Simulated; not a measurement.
# C on As (001), part 2 of 3

This session takes As and sets out to compare the adsorption sites of C.

DFT PBEsol, scalar-relativistic, plane waves, PAW.

## 4. C put at a hollow (nearest As) site

input.yaml

```yaml
crystal:
  lattice:
    - [3.7266140444, 0.0, 0.0]
    - [-1.8633070222, 5.4340663638, 0.0]
    - [0.0, 0.0, 24.9654381417]
  atoms:
    - { symbol: As, position: [0.888111785, 0.7762235699, 0.340470692] }
    - { symbol: As, position: [0.388111785, 0.7762235699, 0.4072515576] }
    - { symbol: As, position: [0.611888215, 0.2237764301, 0.4265541916] }
    - { symbol: As, position: [0.0750816173, 0.1504313033, 0.4937033197] }
    - { symbol: As, position: [0.82849172, 0.6580802753, 0.4958304304] }
    - { symbol: As, position: [0.2597703355, 0.5205711759, 0.5543545488] }
    - { symbol: C, position: [0.5931036688, 0.1872378426, 0.5159013883] }
basis:
  ecutwfc: 420
kpoints:
  mp_grid: { grid: [8, 6, 1] }
hamiltonian:
  xc: pbesol
scf:
  occupations: { method: gaussian, width: 0.1 }
output:
  forces: true
  eigenvalues: true
relax:
  adjacent_minimum: "off"
  f_tol: 0.03
  max_steps: 70
  constraints: [{ sites: [0, 1, 2] }]
efield:
  axis: 3
  dipole_correction: true
  ramp_width: 0.04
```

Run with:

```console
$ dft run input.yaml --threads 1 --pin off --max-ram 3072MiB --backend cpu --events-out ev --progress --plain --runs-dir out
```

The program printed:

```text
Warning: RAYON_NUM_THREADS=1 ignored (pool sized by the plan → 1); use --threads N
Engine: dft, x86_64-unknown-linux-gnu
Pseudopotentials: kind: paw
Pseudopotential: As, paw, valence charge 15, recommended cutoff 420 eV (normal), As.paw
Pseudopotential: C, paw, valence charge 4, recommended cutoff 420 eV (normal), C.paw
Functional definition: PBEsol
  exchange = pbesol_x
  correlation = pbesol_c
Crystal: 7 atoms, lattice volume = 505.567 Å³
Basis set: ecut = 420 eV, 9879 PW (Γ), exchange–correlation on 50×80×360 points (8 copies of the dense FFT grid, shifted against one another)
Bands: 57, of which v1, the nominal top of the filled ones, is band 47 counted from 1 (46 counted from 0)
Symmetry: 1 space group operations
Space group: P1 (ITA 1), of the structure as read, at distance tolerance 8.0e-5 Å
k-points: 26 of 48 (time reversal used)
Non-local potential: As, projectors of the file, l = 0: 2, l = 1: 2, l = 2: 3, l = 3: 1
Non-local potential: C, projectors of the file, l = 0: 2, l = 1: 2, l = 2: 1
PAW form: soft (Blöchl's): semilocal exchange-correlation on the pseudo side does not see the compensation charge
PAW frozen core: As, regenerated for the run's functional, and the local potential with it (the file was generated under x = pbe(κ = 0.804, μ = 0.2195149727645171), c = pbe(β = 0.06672455060314922))
PAW frozen core: C, regenerated for the run's functional, and the local potential with it (the file was generated under x = pbe(κ = 0.804, μ = 0.2195149727645171), c = pbe(β = 0.06672455060314922))
PAW one-centre angular grid: As, 590 points (default); XC on 64 Gauss nodes
PAW one-centre angular grid: C, 110 points (default); XC on 64 Gauss nodes
Initial density: superposition of atomic densities (neutral atoms: chi_scale 0, normalization atom), corrected by the library's trained network
Initial wavefunctions: pseudopotential atomic-orbital guess
Functional: x = pbesol(κ = 0.804, μ = 0.12345679012345678), c = pbesol(β = 0.046)
SCF iter   1: F=—  HF=-29118.209952 eV  |F-HF|=—  |Δ(HF+E_count)|=         —  Δρ=5.39e-3  dr2=8.89e-1  ethr=1.77e-3  p=0.042 e·Å  D=1.52e-2 V/Å  ΔV_dip=-0.38 eV  dr2_dipole=1.93e-1  V_vac-E_F(+/−)=4.63/5.01 eV  ⟨swp⟩=8.4  Hψ=6030  notcnv=0  defer=1
efield: sawtooth ramp at fractional position 0.9274 (placed from the atoms, in the widest stretch of the axis that holds none; the zero of the levels goes with the place), width 0.0400; the density the first Hamiltonian is built on has a dipole p = 0.042 e·Å; the dipole correction subtracts the counter field D = 1.52e-2 V/Å, which shifts the + side's vacuum level by -0.38 eV against the − side's; the planar-averaged density in the ramp window peaks in size at 9.5e-7 e/Å³
preconditioner: auto → LDOS  [metal: Δε(μ)=0.030 eV  Ē_g=9.047 eV  σ=0.100 eV  W_gap=0.17  n_scr=78 (ndim 8)  ℏωp=9.6 eV  f_vac=0.689  D(μ)=3.21/eV (n_scr^D=8)  β→1.0]
SCF iter   2: F=—  HF=-29118.176477 eV  |F-HF|=—  |Δ(HF+E_count)|=   3.35e-2  Δρ=3.39e-3  dr2=3.54e-1  ethr=9.46e-4  p=0.082 e·Å  D=2.92e-2 V/Å  ΔV_dip=-0.73 eV  dr2_dipole=8.99e-2  V_vac-E_F(+/−)=4.28/5.01 eV  ⟨swp⟩=2.8  Hψ=2005  notcnv=0  defer=86
SCF iter   3: F=—  HF=-29118.154852 eV  |F-HF|=—  |Δ(HF+E_count)|=   2.16e-2  Δρ=6.57e-4  dr2=1.56e-2  ethr=3.77e-4  p=0.054 e·Å  D=1.95e-2 V/Å  ΔV_dip=-0.49 eV  dr2_dipole=3.67e-3  V_vac-E_F(+/−)=4.48/4.97 eV  ⟨swp⟩=2.0  Hψ=1669  notcnv=0  defer=86
SCF iter   4: F=—  HF=-29118.154037 eV  |F-HF|=—  |Δ(HF+E_count)|=   8.16e-4  Δρ=1.29e-4  dr2=2.03e-4  ethr=1.66e-5  p=0.057 e·Å  D=2.05e-2 V/Å  ΔV_dip=-0.51 eV  dr2_dipole=4.83e-6  V_vac-E_F(+/−)=4.44/4.96 eV  ⟨swp⟩=2.0  Hψ=1773  notcnv=0  defer=86
iter 5 did not close the SCF: its close was put off for the readings that it lacked (scf_convergence_deferred on its scf_iter line)
SCF iter   5: F=-29118.154027 eV  HF=-29118.154031 eV  |F-HF|=3.85e-6  |Δ(HF+E_count)|=   5.72e-6  Δρ=3.57e-5  dr2=1.56e-5  ethr=2.16e-7  p=0.057 e·Å  D=2.03e-2 V/Å  ΔV_dip=-0.51 eV  dr2_dipole=2.03e-6  V_vac-E_F(+/−)=4.45/4.95 eV  ⟨swp⟩=2.9  Hψ=2886  notcnv=0  defer=86
SCF iter   6: F=-29118.154039 eV  HF=-29118.154038 eV  |F-HF|=9.30e-7  |Δ(HF+E_count)|=   6.90e-6  Δρ=1.41e-5  dr2=1.74e-6  ethr=1.66e-8  p=0.057 e·Å  D=2.02e-2 V/Å  ΔV_dip=-0.50 eV  dr2_dipole=1.21e-7  V_vac-E_F(+/−)=4.45/4.95 eV  ⟨swp⟩=12.0  Hψ=6690  notcnv=0
SCF 1 converged in 6 iterations: F = -29118.154039 eV  dr2 = 1.74e-6
relax step   1: F+E_penalty+E_count = -29118.15403863 eV  Δ(F+E_penalty+E_count) = +0.000e0 eV  max|allowed force component| = 1.206e0 eV/Å  Δτ_max = 0.0000 Å  (6 SCF iters, dr2 threshold 2.25e-5 eV, accepted)
Initial density: handed on by an earlier stage of this run
Initial wavefunctions: those handed on with the density
iter 1 solved again at ethr=4.00e-5 eV; its pass at ethr=3.10e-3 eV (dr2=3.76e-2 eV) is discarded
SCF iter   1: F=—  HF=-29118.395898 eV  |F-HF|=—  |Δ(HF+E_count)|=         —  Δρ=2.83e-3  dr2=3.69e-2  ethr=4.00e-5  p=0.057 e·Å  D=2.02e-2 V/Å  ΔV_dip=-0.50 eV  dr2_dipole=3.96e-4  V_vac-E_F(+/−)=4.44/4.94 eV  ⟨swp⟩=2.0  Hψ=5350  notcnv=0  defer=55
efield: sawtooth ramp at fractional position 0.9274 (handed on by an earlier solve), width 0.0400; the density the first Hamiltonian is built on has a dipole p = 0.057 e·Å; the dipole correction subtracts the counter field D = 2.02e-2 V/Å, which shifts the + side's vacuum level by -0.50 eV against the − side's; the planar-averaged density in the ramp window peaks in size at 2.2e-7 e/Å³
preconditioner: auto → LDOS  [metal: Δε(μ)=0.044 eV  Ē_g=9.040 eV  σ=0.100 eV  W_gap=0.24  n_scr=78 (ndim 8)  ℏωp=9.6 eV  f_vac=0.688  D(μ)=4.03/eV (n_scr^D=14)  β→1.0]
SCF iter   2: F=—  HF=-29118.393250 eV  |F-HF|=—  |Δ(HF+E_count)|=   2.65e-3  Δρ=7.21e-4  dr2=6.20e-3  ethr=3.92e-5  p=0.054 e·Å  D=1.94e-2 V/Å  ΔV_dip=-0.48 eV  dr2_dipole=4.99e-4  V_vac-E_F(+/−)=4.49/4.97 eV  ⟨swp⟩=2.0  Hψ=1945  notcnv=0  defer=55
SCF iter   3: F=—  HF=-29118.392571 eV  |F-HF|=—  |Δ(HF+E_count)|=   6.79e-4  Δρ=3.59e-4  dr2=2.08e-3  ethr=6.59e-6  p=0.059 e·Å  D=2.11e-2 V/Å  ΔV_dip=-0.53 eV  dr2_dipole=5.04e-5  V_vac-E_F(+/−)=4.44/4.97 eV  ⟨swp⟩=2.0  Hψ=2463  notcnv=0  defer=55
SCF iter   4: F=—  HF=-29118.392248 eV  |F-HF|=—  |Δ(HF+E_count)|=   3.23e-4  Δρ=1.32e-4  dr2=2.61e-4  ethr=2.21e-6  p=0.058 e·Å  D=2.07e-2 V/Å  ΔV_dip=-0.52 eV  dr2_dipole=8.95e-7  V_vac-E_F(+/−)=4.45/4.97 eV  ⟨swp⟩=2.0  Hψ=1727  notcnv=0  defer=61
SCF iter   5: F=-29118.392195 eV  HF=-29118.392211 eV  |F-HF|=1.66e-5  |Δ(HF+E_count)|=   3.62e-5  Δρ=3.82e-5  dr2=2.18e-5  ethr=9.68e-8  p=0.057 e·Å  D=2.06e-2 V/Å  ΔV_dip=-0.51 eV  dr2_dipole=3.08e-10  V_vac-E_F(+/−)=4.46/4.97 eV  ⟨swp⟩=11.7  Hψ=7037  notcnv=0
SCF 2 converged in 5 iterations: F = -29118.392195 eV  dr2 = 2.18e-5
relax step   2: F+E_penalty+E_count = -29118.39219480 eV  Δ(F+E_penalty+E_count) = -2.382e-1 eV  max|allowed force component| = 6.859e-1 eV/Å  Δτ_max = 0.1938 Å  (5 SCF iters, dr2 threshold 9.10e-5 eV, accepted)
SCF iter   1: F=—  HF=-29118.629843 eV  |F-HF|=—  |Δ(HF+E_count)|=         —  Δρ=4.26e-3  dr2=8.14e-2  ethr=6.86e-4  p=0.057 e·Å  D=2.06e-2 V/Å  ΔV_dip=-0.51 eV  dr2_dipole=6.95e-6  V_vac-E_F(+/−)=4.46/4.97 eV  ⟨swp⟩=5.1  Hψ=3906  notcnv=0  defer=70
efield: sawtooth ramp at fractional position 0.9274 (handed on by an earlier solve), width 0.0400; the density the first Hamiltonian is built on has a dipole p = 0.057 e·Å; the dipole correction subtracts the counter field D = 2.06e-2 V/Å, which shifts the + side's vacuum level by -0.51 eV against the − side's; the planar-averaged density in the ramp window peaks in size at 1.8e-7 e/Å³
preconditioner: auto → LDOS  [metal: Δε(μ)=0.085 eV  Ē_g=9.060 eV  σ=0.100 eV  W_gap=0.45  n_scr=78 (ndim 8)  ℏωp=9.6 eV  f_vac=0.685  D(μ)=3.78/eV (n_scr^D=10)  β→1.0]
SCF iter   2: F=—  HF=-29118.615158 eV  |F-HF|=—  |Δ(HF+E_count)|=   1.47e-2  Δρ=1.86e-3  dr2=2.45e-2  ethr=8.66e-5  p=0.066 e·Å  D=2.35e-2 V/Å  ΔV_dip=-0.59 eV  dr2_dipole=1.25e-3  V_vac-E_F(+/−)=4.38/4.97 eV  ⟨swp⟩=2.0  Hψ=2336  notcnv=0  defer=83
SCF iter   3: F=—  HF=-29118.609686 eV  |F-HF|=—  |Δ(HF+E_count)|=   5.47e-3  Δρ=5.12e-4  dr2=2.34e-3  ethr=2.61e-5  p=0.061 e·Å  D=2.20e-2 V/Å  ΔV_dip=-0.55 eV  dr2_dipole=8.98e-6  V_vac-E_F(+/−)=4.41/4.96 eV  ⟨swp⟩=2.1  Hψ=1889  notcnv=0  defer=83
SCF iter   4: F=—  HF=-29118.609194 eV  |F-HF|=—  |Δ(HF+E_count)|=   4.93e-4  Δρ=1.49e-4  dr2=2.03e-4  ethr=2.49e-6  p=0.063 e·Å  D=2.26e-2 V/Å  ΔV_dip=-0.56 eV  dr2_dipole=1.48e-5  V_vac-E_F(+/−)=4.39/4.95 eV  ⟨swp⟩=2.7  Hψ=1856  notcnv=0  defer=83
SCF iter   5: F=-29118.609161 eV  HF=-29118.609168 eV  |F-HF|=7.52e-6  |Δ(HF+E_count)|=   2.51e-5  Δρ=4.37e-5  dr2=1.88e-5  ethr=3.13e-8  p=0.063 e·Å  D=2.24e-2 V/Å  ΔV_dip=-0.56 eV  dr2_dipole=1.53e-6  V_vac-E_F(+/−)=4.39/4.95 eV  ⟨swp⟩=14.8  Hψ=7788  notcnv=0
SCF 3 converged in 5 iterations: F = -29118.609161 eV  dr2 = 1.88e-5
relax step   3: F+E_penalty+E_count = -29118.60916085 eV  Δ(F+E_penalty+E_count) = -2.170e-1 eV  max|allowed force component| = 5.359e-1 eV/Å  Δτ_max = 0.1965 Å  (5 SCF iters, dr2 threshold 2.94e-5 eV, accepted)
[... from here on, the SCF cycles and remarks between the steps are left out ...]
relax step   4: F+E_penalty+E_count = -29118.82345922 eV  Δ(F+E_penalty+E_count) = -2.143e-1 eV  max|allowed force component| = 7.909e-1 eV/Å  Δτ_max = 0.1941 Å  (5 SCF iters, dr2 threshold 9.28e-5 eV, accepted)
relax step   5: F+E_penalty+E_count = -29119.20972578 eV  Δ(F+E_penalty+E_count) = -3.863e-1 eV  max|allowed force component| = 1.600e0 eV/Å  Δτ_max = 0.1935 Å  (5 SCF iters, dr2 threshold 1.00e-4 eV, accepted)
relax step   6: F+E_penalty+E_count = -29119.64040996 eV  Δ(F+E_penalty+E_count) = -4.307e-1 eV  max|allowed force component| = 1.816e0 eV/Å  Δτ_max = 0.1949 Å  (5 SCF iters, dr2 threshold 1.00e-4 eV, accepted)
relax step   7: F+E_penalty+E_count = -29119.97546313 eV  Δ(F+E_penalty+E_count) = -3.351e-1 eV  max|allowed force component| = 1.184e0 eV/Å  Δτ_max = 0.1949 Å  (5 SCF iters, dr2 threshold 1.00e-4 eV, accepted)
relax step   8: F+E_penalty+E_count = -29120.16222397 eV  Δ(F+E_penalty+E_count) = -1.868e-1 eV  max|allowed force component| = 5.065e-1 eV/Å  Δτ_max = 0.1950 Å  (5 SCF iters, dr2 threshold 1.00e-4 eV, accepted)
relax step   9: F+E_penalty+E_count = -29120.24451778 eV  Δ(F+E_penalty+E_count) = -8.229e-2 eV  max|allowed force component| = 4.463e-1 eV/Å  Δτ_max = 0.2000 Å  (5 SCF iters, dr2 threshold 4.69e-5 eV, accepted)
relax step  10: F+E_penalty+E_count = -29120.27364988 eV  Δ(F+E_penalty+E_count) = -2.913e-2 eV  max|allowed force component| = 8.538e-2 eV/Å  Δτ_max = 0.2000 Å  (5 SCF iters, dr2 threshold 3.65e-5 eV, accepted)
relax step  11: F+E_penalty+E_count = -29120.24408769 eV  Δ(F+E_penalty+E_count) = +2.956e-2 eV  max|allowed force component| = 5.168e-1 eV/Å  Δτ_max = 0.1954 Å  (8 SCF iters, rejected (line search))
relax step  12: F+E_penalty+E_count = -29120.27653228 eV  Δ(F+E_penalty+E_count) = -2.882e-3 eV  max|allowed force component| = 2.319e-2 eV/Å  Δτ_max = 0.0613 Å  (7 SCF iters, accepted)
relax step  13: F+E_penalty+E_count = -29120.27665327 eV  Δ(F+E_penalty+E_count) = -1.210e-4 eV  max|allowed force component| = 3.292e-2 eV/Å  Δτ_max = 0.0319 Å  (6 SCF iters, accepted)
SCF iter   1: F=—  HF=-29120.276828 eV  |F-HF|=—  |Δ(HF+E_count)|=         —  Δρ=2.43e-4  dr2=1.92e-4  ethr=1.86e-6  p=0.020 e·Å  D=7.32e-3 V/Å  ΔV_dip=-0.18 eV  dr2_dipole=7.34e-10  V_vac-E_F(+/−)=4.70/4.89 eV  ⟨swp⟩=2.1  Hψ=2536  notcnv=0  defer=92
efield: sawtooth ramp at fractional position 0.9274 (handed on by an earlier solve), width 0.0400; the density the first Hamiltonian is built on has a dipole p = 0.020 e·Å; the dipole correction subtracts the counter field D = 7.32e-3 V/Å, which shifts the + side's vacuum level by -0.18 eV against the − side's; the planar-averaged density in the ramp window peaks in size at 1.8e-8 e/Å³
preconditioner: auto → LDOS  [metal: Δε(μ)=0.007 eV  Ē_g=8.948 eV  σ=0.100 eV  W_gap=0.04  n_scr=78 (ndim 8)  ℏωp=9.6 eV  f_vac=0.662  D(μ)=4.72/eV (n_scr^D=20)  β→1.0]
SCF iter   2: F=—  HF=-29120.276803 eV  |F-HF|=—  |Δ(HF+E_count)|=   2.46e-5  Δρ=7.69e-5  dr2=5.22e-5  ethr=2.04e-7  p=0.021 e·Å  D=7.39e-3 V/Å  ΔV_dip=-0.18 eV  dr2_dipole=1.49e-8  V_vac-E_F(+/−)=4.70/4.89 eV  ⟨swp⟩=2.0  Hψ=2600  notcnv=0  defer=92
SCF iter   3: F=—  HF=-29120.276778 eV  |F-HF|=—  |Δ(HF+E_count)|=   2.58e-5  Δρ=2.52e-5  dr2=7.67e-6  ethr=5.55e-8  p=0.021 e·Å  D=7.46e-3 V/Å  ΔV_dip=-0.19 eV  dr2_dipole=2.35e-7  V_vac-E_F(+/−)=4.70/4.89 eV  ⟨swp⟩=2.0  Hψ=2439  notcnv=0  defer=92
SCF iter   4: F=—  HF=-29120.276777 eV  |F-HF|=—  |Δ(HF+E_count)|=   9.21e-7  Δρ=4.98e-6  dr2=1.96e-7  ethr=8.16e-9  p=0.021 e·Å  D=7.44e-3 V/Å  ΔV_dip=-0.19 eV  dr2_dipole=2.66e-9  V_vac-E_F(+/−)=4.70/4.89 eV  ⟨swp⟩=2.0  Hψ=1786  notcnv=0  defer=92
SCF iter   5: F=-29120.276777 eV  HF=-29120.276777 eV  |F-HF|=1.99e-8  |Δ(HF+E_count)|=   7.07e-8  Δρ=1.30e-6  dr2=2.05e-8  ethr=1.06e-10  p=0.021 e·Å  D=7.45e-3 V/Å  ΔV_dip=-0.19 eV  dr2_dipole=1.31e-9  V_vac-E_F(+/−)=4.70/4.89 eV  ⟨swp⟩=11.0  Hψ=6533  notcnv=0
SCF 14 converged in 5 iterations: F = -29120.276777 eV  dr2 = 2.05e-8
relax step  14: F+E_penalty+E_count = -29120.27677682 eV  Δ(F+E_penalty+E_count) = -1.235e-4 eV  max|allowed force component| = 6.558e-3 eV/Å  Δτ_max = 0.0093 Å  (5 SCF iters, accepted)
SCF converged after 5 iterations
Free energy (F): -29120.276777 eV
Harris-Foulkes:  -29120.276777 eV  (|F-HF|=1.99e-8)
Internal energy: -29120.253151 eV  (E = F + TS)
E sigma→0 (E₀):  -29120.264964 eV
Entropy (-TS):   -0.023626 eV (-3.375 meV/atom)
Fermi energy:    -0.791055 eV
Dipole field:    D = 0.007418 V/Å  (p = 0.020726 e·Å, saw-weighted, corrected)
Work function:   Φ+ = 4.7006 eV   Φ− = 4.8858 eV
Levels:          The Fermi level and band energies are counted from a zero that moves with the ramp; work functions are not
--- Per-component energies (eV) ---
  E_band       = -2419.238657
  E_kinetic    = 694.034793
  E_local      = -95981.362588  (includes V_loc(G=0)·N_el)
  E_nonlocal   = -3982.780366
  E_hartree    = 47996.472370
  E_xc         = -513.518062
  E_vxc        = -526.053454  (∫ρ·V_xc dr)
  E_paw        = -10850.134372  (= ΣΔE_a)
  E_vpaw       = 1384.344172  (= ΣTr[D̂ρ^β])
  E_aug_tail   = 0.000050  (compensation charges beyond the density's cutoff)
  E_efield     = 0.000077  (sawtooth field / dipole correction)
  E_vefield    = -0.363182  (∫n·V_field dr)
  E_ewald      = 33511.215275
  E_core_change = 5.819673  (= ΣΔE_core)
  E_smearing   = -0.023626  (= −TS)
  E_closure    = 0.000000  (closes the sum)
  Σ components = -29120.276777   (vs F -29120.276777, Δ=0.00e0)
--- Forces (eV/Å), atoms counted from 1 ---
  atom   1  As     0.00393922     0.03366951     0.91811349
  atom   2  As    -0.00428571    -0.20193379    -0.28461269
  atom   3  As    -0.00020505     0.16892149    -0.63260053
  atom   4  As     0.00003022    -0.00655801    -0.00310450
  atom   5  As     0.00043622     0.00109179     0.00064899
  atom   6  As    -0.00075852     0.00164590     0.00059356
  atom   7  C      0.00084060     0.00313980     0.00097391
  max |Σ_I F_I| component: 2.33e-5 eV/Å
--- Band table (eV; the first three rows and the last of 26) ---
  k-point 0: bands = ["-36.8631", "-36.8599", "-36.8217", "-36.8107", "-36.7955", "-36.7343", "-36.7289", "-36.6963", "-36.6877", "-36.6697", "-36.5689", "-36.5360", "-36.5208", "-36.5108", "-36.4955", "-36.4950", "-36.4933", "-36.4624", "-36.4495", "-36.4272", "-36.3397", "-36.3365", "-36.2922", "-36.2915", "-36.2846", "-36.2782", "-36.2681", "-36.2521", "-36.2266", "-36.2230", "-15.8097", "-13.8296", "-12.7205", "-11.2236", "-9.7074", "-8.9155", "-7.2981", "-5.8805", "-5.0644", "-5.0254", "-3.3780", "-2.9391", "-2.5597", "-2.4740", "-2.0454", "-1.1903", "-0.8898", "-0.1550", "0.1761", "0.4756", "1.3412", "1.8419", "2.9967", "3.2708", "3.5502", "3.6739", "3.8456"]
  k-point 1: bands = ["-36.8631", "-36.8599", "-36.8218", "-36.8107", "-36.7955", "-36.7342", "-36.7288", "-36.6964", "-36.6876", "-36.6697", "-36.5690", "-36.5362", "-36.5211", "-36.5108", "-36.4955", "-36.4945", "-36.4931", "-36.4624", "-36.4496", "-36.4273", "-36.3397", "-36.3365", "-36.2922", "-36.2915", "-36.2846", "-36.2782", "-36.2681", "-36.2521", "-36.2266", "-36.2230", "-15.7402", "-13.8043", "-12.8547", "-11.4078", "-9.8425", "-8.7386", "-7.0818", "-5.9618", "-5.1238", "-4.6107", "-3.2087", "-2.8617", "-2.5038", "-2.4721", "-2.1359", "-1.2801", "-0.7319", "-0.3929", "0.2221", "0.5949", "1.3301", "1.9245", "2.1981", "3.2336", "3.3257", "3.6860", "3.8410"]
  k-point 2: bands = ["-36.8632", "-36.8599", "-36.8220", "-36.8107", "-36.7957", "-36.7342", "-36.7286", "-36.6965", "-36.6875", "-36.6697", "-36.5691", "-36.5368", "-36.5216", "-36.5109", "-36.4953", "-36.4935", "-36.4928", "-36.4623", "-36.4498", "-36.4273", "-36.3396", "-36.3365", "-36.2921", "-36.2915", "-36.2846", "-36.2782", "-36.2681", "-36.2521", "-36.2266", "-36.2230", "-15.5756", "-13.8153", "-13.0662", "-11.7210", "-10.0185", "-8.5451", "-7.0329", "-5.2898", "-5.2294", "-4.1020", "-2.8161", "-2.7895", "-2.4698", "-2.3900", "-1.9795", "-1.5141", "-1.0511", "-0.4465", "0.3064", "0.3887", "0.8732", "1.7950", "2.1315", "2.5754", "3.1452", "3.7887", "4.1185"]
  k-point 25: bands = ["-36.8609", "-36.8594", "-36.8229", "-36.8107", "-36.7951", "-36.7297", "-36.7276", "-36.6958", "-36.6851", "-36.6684", "-36.5695", "-36.5341", "-36.5110", "-36.5088", "-36.4941", "-36.4939", "-36.4903", "-36.4630", "-36.4498", "-36.4278", "-36.3389", "-36.3349", "-36.3010", "-36.2920", "-36.2841", "-36.2834", "-36.2786", "-36.2534", "-36.2259", "-36.2207", "-14.2405", "-12.9257", "-12.2024", "-11.0595", "-10.9526", "-10.3435", "-8.8954", "-5.8598", "-5.4247", "-4.7054", "-4.3662", "-4.0788", "-3.2579", "-3.1861", "-2.9325", "-2.4927", "-1.2536", "-0.6764", "1.1279", "1.2666", "1.6902", "2.2031", "2.5952", "3.2189", "3.7767", "4.3532", "4.6383"]
--- Relaxed structure (14 steps of the walk, 13 accepted, 0 SCFs on fresh bases) ---
  F+E_penalty+E_count = -29120.27677682 eV   max|allowed force component| = 6.558e-3 eV/Å
  atoms:
    - { symbol: As, position: [0.8881117850000002, 0.7762235699000002, 0.3404706920000001] }
    - { symbol: As, position: [0.3881117850000001, 0.7762235699000002, 0.40725155760000004] }
    - { symbol: As, position: [0.611888215, 0.22377643010000003, 0.4265541916] }
    - { symbol: As, position: [0.10124319320970261, 0.19636097342617198, 0.5411744969849978] }
    - { symbol: As, position: [0.8364792269851056, 0.6681259408834066, 0.5098602352633305] }
    - { symbol: As, position: [0.3195293803601252, 0.6344326895244433, 0.5754867737881714] }
    - { symbol: C, position: [0.6456840870352307, 0.2872481581922813, 0.5016777194081802] }
```

Wall time 7.2 min (1 thread of Intel Xeon 6975P-C (Granite Rapids), shared host); peak memory 1.1 GiB.

Step by step:

| step | E - E(step 1) (eV/cell) | largest force component (eV/Å) |
| --- | --- | --- |
| 1 | 0.0000 | 1.2064 |
| 2 | -0.2382 | 0.6859 |
| 3 | -0.4551 | 0.5359 |
| 4 | -0.6694 | 0.7909 |
| 5 | -1.0557 | 1.6004 |
| 6 | -1.4864 | 1.8156 |
| 7 | -1.8214 | 1.1841 |
| 8 | -2.0082 | 0.5065 |
| 9 | -2.0905 | 0.4463 |
| 10 | -2.1196 | 0.0854 |
| 11 | -2.0900 | 0.5168 |
| 12 | -2.1225 | 0.0232 |
| 13 | -2.1226 | 0.0329 |
| 14 | -2.1227 | 0.0066 |

Step 1 is the start. Step 11 was tried and not accepted.

From the log: work function 4.70 eV (top face), 4.89 eV (bottom face); dipole along +c 0.021 e·Å per cell.

[end of part 2 of 3]
